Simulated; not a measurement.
# Nb₂ (septet): relaxing a cheap start

Aim: relax a generated start of Nb₂ (septet) and see which bonds hold.

Method: UKS PBE0/def2-TZVP; program: unnamed code, Gaussian basis.

## 1. The system as given

2 atoms, charge 0, spin multiplicity 7.

Atoms are counted from 1 here; the program's logs count them from 0.

Bond lengths: Nb1–Nb2 2.900 Å.

The start is set by covalent radii. Sticks and bond lists go by distance. No spin-orbit coupling is included. Elements past krypton take def2 core potentials.

## 2. The run

Input file in.yaml:

```yaml
crystal:
  periodic: [false, false, false]
  atoms:
    - {symbol: Nb, position_ang: [0.000000, 0.000000, 0.000000]}
    - {symbol: Nb, position_ang: [0.000000, 0.000000, 2.900000]}
basis:
  gaussian: {orbitals: def2-TZVP}
magnetization: {spin_polarized: true, initial_magnetization: 6}
hamiltonian: {xc: pbe0}
relax: {f_tol: 0.004, max_steps: 80}
```

The run is started by

```bash
dft run in.yaml --threads 1 --pin off --events-out ev --progress --plain --max-ram 2176MiB
```

Log, shortened:

```text
Functional definition: PBE0
  name "PBE0"
  cite "Adamo & Barone, J. Chem. Phys. 110, 6158 (1999) doi:10.1063/1.478522"
  cite "Perdew, Burke & Ernzerhof, Phys. Rev. Lett. 77, 3865 (1996) doi:10.1103/PhysRevLett.77.3865"
  parent pbe
[...]
756 factors; integrals over basis functions are off by at most 3.3e-4 eV
[...]
mean field -3093.06871704 eV, -113.6681787939 hartree, gradient 2.0e-6 eV, S^2 12.887647; 32 other end points of the search recorded, 0 dependent functions left out
[...]
reference -3093.06874330 eV, -113.6681797588 hartree; 16, 10 occupied and 64, 70 virtual orbitals, 756 factors
relax step   1: F+E_penalty+E_count = -3093.06871704 eV  Δ(F+E_penalty+E_count) = +0.000e0 eV  max|allowed force component| = 1.935e0 eV/Å  Δτ_max = 0.0000 Å  (2686 SCF iters, accepted)
[...]
relax step   7: F+E_penalty+E_count = -3093.83115563 eV  Δ(F+E_penalty+E_count) = -8.996e-5 eV  max|allowed force component| = 1.170e-2 eV/Å  Δτ_max = 0.0015 Å  (36 SCF iters, accepted)
[...]
relax step   8: F+E_penalty+E_count = -3093.83115823 eV  Δ(F+E_penalty+E_count) = -2.601e-6 eV  max|allowed force component| = 4.670e-5 eV/Å  Δτ_max = 0.0002 Å  (32 SCF iters, accepted)
756 factors; integrals over basis functions are off by at most 8.0e-4 eV
[...]
mean field -3093.83115823 eV, -113.6961979908 hartree, gradient 2.2e-5 eV, S^2 12.003081; 7 other end points of the search recorded, 0 dependent functions left out
[...]
reference -3093.83118646 eV, -113.6961990283 hartree; 16, 10 occupied and 64, 70 virtual orbitals, 756 factors
Total energy: -3093.83118646 eV, -113.6961990283 hartree
Atom 0 at    -0.000000    -0.000000     0.366372 Å, force    -0.000000     0.000000     0.000047 eV/Å
Atom 1 at     0.000000     0.000000     2.533628 Å, force     0.000000    -0.000000    -0.000047 eV/Å
Dipole moment:     0.000000    -0.000000    -0.000000 e Å
```

Wall time 2.4 min (1 thread of Intel Xeon Platinum 8488C, shared host); peak memory 0.27 GiB.

The steps of the relaxation: (the energy doesn't fall at every step)

```
step  energy from step 1 (eV)  largest force component (eV/Å)
   1                   0.0000                          1.9349
   2                  -0.4856                          1.4595
   3                  -0.7285                          1.2276
   4                   1.9859                         21.7571
   5                  -0.7544                          0.6260
   6                  -0.7623                          0.0701
   7                  -0.7624                          0.0117
   8                  -0.7624                          0.0000
```

The bond:

| bond | before (Å) | after (Å) | change (Å) |
| --- | --- | --- | --- |
| Nb1–Nb2 | 2.900 | 2.167 | -0.733 |

Mulliken charges at the end point, from the report:

```csv
atom,value (e)
Nb1,0.00
Nb2,0.00
```

At the end: Bond lengths: Nb1–Nb2 2.167 Å.

## 3. Results

| quantity | value |
| --- | --- |
| steps | 8 |
| energy gained | 0.762 eV |
| shift from the start (rms) | 0.366 Å |
| total energy | -3093.8312 eV |
| dipole moment | 0.00 D |
| ⟨S²⟩ | 12.003 |

**Reading.** The bonds of the start are those of the end. Nb1–Nb2 went from 2.900 to 2.167 Å. No vibrations were run, so this is a stationary point, not a proven minimum, and this spin need not be the ground state's.
